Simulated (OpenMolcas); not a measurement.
# Ag⁵⁺ among point charges: CASSCF and CASPT2 levels and susceptibility

How does a field of 3 point charges split the states of Ag⁵⁺, and what χT follows?

Method: state-averaged CASSCF and CASPT2, spin-orbit coupling by RASSI with atomic mean-field integrals. Code: OpenMolcas 26.06.

### Step 1. What is computed

```
Species                           : Ag⁵⁺ (silver, Z = 47, 42 electrons)
Basis                             : ANO-RCC-VTZP [7s6p4d2f1g], 68 functions
Scalar Hamiltonian                : DKH2, point nucleus
Inactive shells                   : 1s 2s 2p 3s 3p 3d 4s 4p
Active space                      : 6 electrons in 5 orbitals (4d)
Some configurations of this space : 4d⁶
Orbitals                          : optimised for each spin and parity, averaged over all roots
```

Outer shells as boxes (Hund's rule):

4d6
```
4d [↑↓][↑ ][↑ ][↑ ][↑ ]
```

The ion sits among 3 point charges of -1.5 e arranged as a planar triangle (D3h), 1.71 Å from the ion.

Each step is its own input file, run in one work folder so that later steps find the files of earlier ones. Labels, J, g values, rates, χT and fits are worked out afterwards by a script from the matrices that RASSI stores.

### Step 2. One- and two-electron integrals

Input file a.inp:

```
&GATEWAY
Coord
1

Ag 0.0 0.0 0.0
Basis=ANO-RCC-VTZP
Group=NoSym
NoMove
AngMom=0.0 0.0 0.0
AMFI
XField
3 Angstrom 0
1.710000 0.000000 0.000000 -1.500000
-0.855000 1.480903 0.000000 -1.500000
-0.855000 -1.480903 0.000000 -1.500000
&SEWARD
```

Started as:

```bash
$ OMP_NUM_THREADS=1 MOLCAS_MEM=1689 MOLCAS_PROJECT=a pymolcas a.inp > a.log
```

Output:

```text
Basis set label: AG.ANO-RCC...7S6P4D2F1G.

      Electronic valence basis set:
      ------------------
      Associated Effective Charge  47.000000 au
      Associated Actual Charge     47.000000 au
      Nuclear Model: Point charge

      Shell  nPrim  nBasis  Cartesian Spherical Contaminant
         s      21       7        X
         p      18       6        X
         d      13       4                 X
         f       6       2                 X
         g       4       1                 X
                  Relativistic Douglas-Kroll-Hess integrals:
                    - DKH order of Hamiltonian: 2
                    - DKH order of Properties : 0
                  Atomic mean-field integrals
```

### Step 3. Reference wave functions, quintets, 5 roots

Input file a.inp:

```
&RASSCF
FileOrb=start.orb
Symmetry=1
Spin=5
nActEl=6 0 0
Inactive=18
Ras2=5
CIRoot=5 5 1
SDav=5
CIMx=300
Iter=120 100
PrWF=0.3
OrbListing=Nothing
MaxOrb=0
>>> COPY $Project.JobIph JOB001
```

Started as:

```bash
$ OMP_NUM_THREADS=1 MOLCAS_MEM=1689 MOLCAS_PROJECT=a pymolcas a.inp > a.log
```

start.orb holds the contracted functions of the basis, ordered by shell, or the orbitals of the step before.

Output, cut to the lines that bear on the results:

```text
[...]
      Number of active orbitals                  5
[...]
      Spin quantum number                      2.0
[...]
      Active orbitals                            5
[...]
      Number of CSFs                             5
      Number of root(s) required                 5
[...]
      Convergence after  8 iterations
[...]
      Natural orbitals and occupation numbers for root  1
      sym 1:   1.000000   1.000000   2.000000   1.000000   1.000000
      Natural orbitals and occupation numbers for root  2
      sym 1:   1.000000   1.000000   1.000000   2.000000   1.000000
      Natural orbitals and occupation numbers for root  3
      sym 1:   1.000000   2.000000   1.000000   1.000000   1.000000
::    RASSCF root number  1 Total energy:  -5312.51758905
::    RASSCF root number  2 Total energy:  -5312.51084634
::    RASSCF root number  3 Total energy:  -5312.51084634
::    RASSCF root number  4 Total energy:  -5312.46656005
::    RASSCF root number  5 Total energy:  -5312.46656004
```

### Step 4. CASSCF: triplets, 45 roots

Input file a.inp:

```
&RASSCF
FileOrb=start.orb
Symmetry=1
Spin=3
nActEl=6 0 0
Inactive=18
Ras2=5
CIRoot=45 45 1
SDav=45
CIMx=300
Iter=120 100
PrWF=0.3
OrbListing=Nothing
MaxOrb=0
>>> COPY $Project.JobIph JOB002
```

Output, cut to the lines that bear on the results:

```text
[...]
      Number of active orbitals                  5
[...]
      Spin quantum number                      1.0
[...]
      Active orbitals                            5
[...]
      Number of CSFs                            45
      Number of root(s) required                45
[...]
      Convergence after  7 iterations
[...]
      Natural orbitals and occupation numbers for root  1
      sym 1:   0.273022   1.805114   1.107663   1.804993   1.009208
      Natural orbitals and occupation numbers for root  2
      sym 1:   1.107663   1.805114   0.273022   1.804993   1.009208
      Natural orbitals and occupation numbers for root  3
      sym 1:   0.826338   1.348898   0.826339   1.348898   1.649526
::    RASSCF root number  1 Total energy:  -5312.40967479
::    RASSCF root number  2 Total energy:  -5312.40967478
::    RASSCF root number  3 Total energy:  -5312.40958987
[...]
::    RASSCF root number 27 Total energy:  -5312.34729131
::    RASSCF root number 28 Total energy:  -5312.34729130
::    RASSCF root number 29 Total energy:  -5312.34368452
::    RASSCF root number 30 Total energy:  -5312.34368452
```

### Step 5. CASSCF: singlets, 50 roots

Input file a.inp:

```
&RASSCF
FileOrb=start.orb
Symmetry=1
Spin=1
nActEl=6 0 0
Inactive=18
Ras2=5
CIRoot=50 50 1
SDav=50
CIMx=300
Iter=120 100
PrWF=0.3
OrbListing=Nothing
MaxOrb=0
>>> COPY $Project.JobIph JOB003
```

Output, cut to the lines that bear on the results:

```text
[...]
      Number of active orbitals                  5
[...]
      Spin quantum number                      0.0
[...]
      Active orbitals                            5
[...]
      Number of CSFs                            50
      Number of root(s) required                50
[...]
      Convergence after  7 iterations
[...]
      Natural orbitals and occupation numbers for root  1
      sym 1:   1.000000   2.000000   1.000000   1.000000   1.000000
      Natural orbitals and occupation numbers for root  2
      sym 1:   1.000000   2.000000   1.000000   1.000000   1.000000
      Natural orbitals and occupation numbers for root  3
      sym 1:   0.998448   1.000000   1.001552   1.500000   1.499999
::    RASSCF root number  1 Total energy:  -5312.36024300
::    RASSCF root number  2 Total energy:  -5312.36024287
::    RASSCF root number  3 Total energy:  -5312.35333771
[...]
::    RASSCF root number 27 Total energy:  -5312.28973561
::    RASSCF root number 28 Total energy:  -5312.28846246
::    RASSCF root number 29 Total energy:  -5312.28839427
::    RASSCF root number 30 Total energy:  -5312.25861608
```

### Step 6. RASSI: spin-orbit coupling between the states

Input file a.inp:

```
&RASSI
NrOfJobIphs=3 5 45 50
1 2 3 4 5
1 2 3 4 5 6 7 8 9 10 11 12 13 14 15 16 17 18 19 20 21 22 23 24 25 26 27
28 29 30 31 32 33 34 35 36 37 38 39 40 41 42 43 44 45
1 2 3 4 5 6 7 8 9 10 11 12 13 14 15 16 17 18 19 20 21 22 23 24 25 26 27
28 29 30 31 32 33 34 35 36 37 38 39 40 41 42 43 44 45 46 47 48 49 50
IphNames
JOB001
JOB002
JOB003
EJob
SpinOrbit
DIPRint=1.0
SOCoupling=1000.0
Subsets=2
Property=9
'ANGMOM' 1 'ANGMOM' 2 'ANGMOM' 3 'MLTPL  1' 1 'MLTPL  1' 2 'MLTPL  1' 3
'AMFI' 1 'AMFI' 2 'AMFI' 3
SOProperty=3
'ANGMOM' 1 'ANGMOM' 2 'ANGMOM' 3
```

Output:

```text
SPIN-FREE ENERGIES:
  (Shifted by EMIN (a.u.) =      -5312.5175890468)

 SF State       Relative EMIN(au)   Rel lowest level(eV)    D:o, cm**(-1)      L_eff

     1             0.0000000000        0.0000000000              0.0000         2.0
     2             0.0067427054        0.1834783600           1479.8528         2.0
     3             0.0067427077        0.1834784224           1479.8533         2.0
     4             0.0510289920        1.3885696116          11199.5692         2.0
     5             0.0510290036        1.3885699266          11199.5718         2.0
     6             0.1079142588        2.9364965770          23684.4422         4.2
     7             0.1079142683        2.9364968356          23684.4442         4.2
     8             0.1079991735        2.9388072238          23703.0788         4.6
     9             0.1080027041        2.9389032965          23703.8537         4.6
    10             0.1115802212        3.0362524973          24489.0279         5.0
    11             0.1115802212        3.0362524973          24489.0279         5.0
    12             0.1131640997        3.0793520256          24836.6491         4.8
    13             0.1131640997        3.0793520256          24836.6491         4.8
    14             0.1194506642        3.2504181596          26216.3905         3.8
    15             0.1194506659        3.2504182076          26216.3909         3.8
    16             0.1221883246        3.3249136957          26817.2375         4.2
    17             0.1223356092        3.3289215127          26849.5627         3.8
    18             0.1223356092        3.3289215127          26849.5627         3.8
    19             0.1276964227        3.4747966804          28026.1253         3.6
    20             0.1276964233        3.4747966969          28026.1254         3.6
    21             0.1333013754        3.6273152126          29256.2702         2.8
    22             0.1347860851        3.6677162219          29582.1263         2.2
    23             0.1347860867        3.6677162659          29582.1267         2.2
    24             0.1409926708        3.8366060222          30944.3144         3.0
    25             0.1410649615        3.8385731540          30960.1804         3.0
    26             0.1415700342        3.8523168801          31071.0311         3.7
    27             0.1540331858        4.1914565138          33806.3767         2.8
    51             0.1573460471        4.2816040624          34533.4657         6.0
    52             0.1573461806        4.2816076955          34533.4950         6.0
    53             0.1642513412        4.4695066874          36049.0026         6.0
    54             0.1642513412        4.4695066874          36049.0026         6.0
    28             0.1649894942        4.4895928519          36211.0084         3.6
    29             0.1649894957        4.4895928944          36211.0088         3.6
    55             0.1660465328        4.5183563379          36443.0016         4.3
    56             0.1692054443        4.6043146985          37136.3025         4.4
    57             0.1692054448        4.6043147123          37136.3026         4.4
    30             0.1695258939        4.6130345776          37206.6331         4.4
    31             0.1695392882        4.6133990547          37209.5728         4.4
    32             0.1702977333        4.6340373976          37376.0322         4.1
    33             0.1702977426        4.6340376514          37376.0343         4.1
Eigenvalues of complex Hamiltonian:
   -----------------------------------
  (Shifted by EMIN (a.u.) =      -5312.5175890468)

 SO State       Relative EMIN(au)   Rel lowest level(eV)    D:o, cm**(-1)     J-value

     1            -0.0101310030        0.0000000000              0.0000         3.9
     2            -0.0094733273        0.0178962676            144.3431         3.8
     3            -0.0094733263        0.0178962933            144.3433         3.8
     4            -0.0072863041        0.0774081988            624.3392         3.3
     5            -0.0072863041        0.0774081986            624.3392         3.3
     6            -0.0014429380        0.2364142915           1906.8099         2.4
     7            -0.0014429269        0.2364145925           1906.8123         2.4
     8             0.0053113133        0.4202068332           3389.1967         1.8
     9             0.0053113133        0.4202068318           3389.1967         1.8
    10             0.0064691843        0.4517141071           3643.3200         2.6
    11             0.0064691854        0.4517141388           3643.3202         2.6
    12             0.0068083049        0.4609420506           3717.7484         2.8
    13             0.0122223643        0.6082661098           4905.9970         1.4
    14             0.0122841315        0.6099468824           4919.5534         1.3
    15             0.0122841314        0.6099468799           4919.5534         1.3
    16             0.0371995905        1.2879310611          10387.8646         1.6
    17             0.0371995905        1.2879310611          10387.8646         1.6
    18             0.0439052950        1.4704025763          11859.5966         2.0
    19             0.0439061689        1.4704263552          11859.7884         2.0
    20             0.0490592699        1.6106493772          12990.7633         2.2
    21             0.0490592812        1.6106496840          12990.7658         2.2
    22             0.0535818619        1.7337153762          13983.3575         2.0
    23             0.0535818619        1.7337153741          13983.3575         2.0
    24             0.0576072938        1.8432529583          14866.8377         1.4
    25             0.0578519913        1.8499115154          14920.5426         1.4
    26             0.0921645243        2.7836031027          22451.2731         3.9
    27             0.0921645247        2.7836031149          22451.2732         3.9
    28             0.0925752293        2.7947789552          22541.4125         4.1
    29             0.0925752368        2.7947791608          22541.4141         4.1
    30             0.0968518525        2.9111518027          23480.0228         4.3
    31             0.0968674932        2.9115774075          23483.4555         4.3
    32             0.0974685645        2.9279333905          23615.3754         3.7
    33             0.1006753702        3.0151950194          24319.1879         4.0
    34             0.1006753702        3.0151950194          24319.1879         4.0
    35             0.1031516445        3.0825778749          24862.6673         3.2
    36             0.1031516445        3.0825778750          24862.6673         3.2
    37             0.1037879713        3.0998932100          25002.3249         2.0
    38             0.1037879853        3.0998935914          25002.3280         2.0
    39             0.1066993571        3.1791160519          25641.3002         4.1
    40             0.1096334935        3.2589579734          26285.2687         4.0
    41             0.1096334958        3.2589580335          26285.2692         4.0
Weights of the five most important spin-orbit-free states for each spin-orbit state.

 SO State  Total energy (au)           Spin-free states, spin, and weights
 -------------------------------------------------------------------------------------------------------
    1        -0.010131       1 2.0  0.6812    2 2.0  0.1468    3 2.0  0.1468   16 1.0  0.0065   21 1.0  0.0051
    2        -0.009473       1 2.0  0.6603    2 2.0  0.2815    3 2.0  0.0329   18 1.0  0.0058   16 1.0  0.0044
    3        -0.009473       1 2.0  0.6603    3 2.0  0.2815    2 2.0  0.0329   17 1.0  0.0058   16 1.0  0.0044
    4        -0.007286       1 2.0  0.5879    2 2.0  0.1931    3 2.0  0.1931    5 2.0  0.0057   17 1.0  0.0038
    5        -0.007286       1 2.0  0.5879    3 2.0  0.1931    2 2.0  0.1931    4 2.0  0.0057   17 1.0  0.0038
    6        -0.001443       2 2.0  0.4825    3 2.0  0.4825    4 2.0  0.0076    5 2.0  0.0076   20 1.0  0.0064
    7        -0.001443       2 2.0  0.4825    3 2.0  0.4825    4 2.0  0.0076    5 2.0  0.0076   20 1.0  0.0064
    8         0.005311       1 2.0  0.3964    2 2.0  0.2856    3 2.0  0.2856    5 2.0  0.0100   22 1.0  0.0056
    9         0.005311       1 2.0  0.3964    2 2.0  0.2856    3 2.0  0.2856    4 2.0  0.0100   22 1.0  0.0056
   10         0.006469       2 2.0  0.7378    3 2.0  0.1311    1 2.0  0.1068   22 1.0  0.0044    4 2.0  0.0039
   11         0.006469       3 2.0  0.7378    2 2.0  0.1311    1 2.0  0.1068   23 1.0  0.0044    4 2.0  0.0039
   12         0.006808       3 2.0  0.4899    2 2.0  0.4899    4 2.0  0.0033    5 2.0  0.0033   17 1.0  0.0027
```

These steps took 28 s in all on 1 thread of Arm Neoverse V1, shared host.

Spin-free states, with their symmetry labels:

```
  state  degeneracy  E (cm-1)  free-ion L (%)
    5A1           1         0         D (100)
     5E           2      1480         D (100)
     5E           2     11200         D (100)
     3E           2     23684          H (41)
    3A2           1     23703          H (62)
    3A1           1     23704          H (62)
     3E           2     24489         H (100)
     3E           2     24837          H (80)
     3E           2     26216          G (35)
    3A2           1     26817          H (56)
     3E           2     26850          F (46)
     3E           2     28026          F (58)
    3A2           1     29256          P (55)
     3E           2     29582          P (69)
    3A1           1     30944          F (97)
    3A2           1     30960          F (97)
    3A1           1     31071          G (83)
    3A2           1     33806          P (43)
singlet           2     34533         I (100)
     1E           2     36049         I (100)
     3E           2     36211          F (35)
    1A1           1     36443          G (81)
     1E           2     37136          G (76)
    3A2           1     37207          G (60)
```

With spin-orbit coupling:

```tsv
E (cm-1)	Degeneracy	Label	2S+1	g
0.0	1	A1	5	
144.3	2	E	5	0.00 0.00 3.60
624.3	2	E	5	0.00 0.00 7.16
1907	2		5	0.00 0.00 9.94
3389	2	E	5	0.00 0.00 6.76
3643	2	E	5	0.00 0.00 3.25
3718	1	A2	5	
4906	1	A1	5	
4920	2	E	5	0.00 0.00 5.08
10388	2	E	5	0.00 0.00 11.94
11860	1	A2	5	
11860	1	A1	5	
12991	2	E	5	0.00 0.00 4.04
13983	2	E	5	0.00 0.00 0.07
14867	1	A1	5	
14921	1	A2	5	
22451	2	E	3	0.00 0.00 0.50
22541	2	E	3	0.00 0.00 3.00
23480	1	A1	3	
23483	1	A2	3	
23615	1	A1	3	
24319	2	E	3	0.00 0.00 8.37
24863	2	E	3	0.00 0.00 10.91
25002	2		3	0.00 0.00 13.90
```

The table of states holds 24 of 66 computed; the rest, higher up, is left out. Labels of spin-orbit levels are those of the rotation subgroup (D3 for D3h). Principal g values are given for doublets only; a zero marks a field direction without first-order Zeeman splitting.

Powder χT (cm³ K/mol): 0.10 at 2 K, 0.26 at 5 K, 0.52 at 10 K, 1.04 at 20 K, 2.51 at 50 K, 3.85 at 100 K, 4.35 at 150 K, 4.59 at 200 K, 4.73 at 250 K, 4.83 at 300 K.

Orbitals of the lowest block (energies include the constant potential of the surroundings):

```
shell     space  energy (hartree)  mean occupation  ⟨r²⟩ (bohr²)
   1s  inactive         -943.5133            2.000       0.00127
   2s  inactive         -143.4191            2.000        0.0213
   2p  inactive         -128.6438            6.000        0.0169
   3s  inactive          -28.8797            2.000         0.153
   3p  inactive          -23.8875            6.000         0.155
   3d  inactive          -15.9905           10.000         0.141
   4s  inactive           -5.6320            2.000         0.914
   4p  inactive           -4.0356            6.000          1.07
   4d      RAS2                              6.000          1.56
```

[end of part 1 of 2]
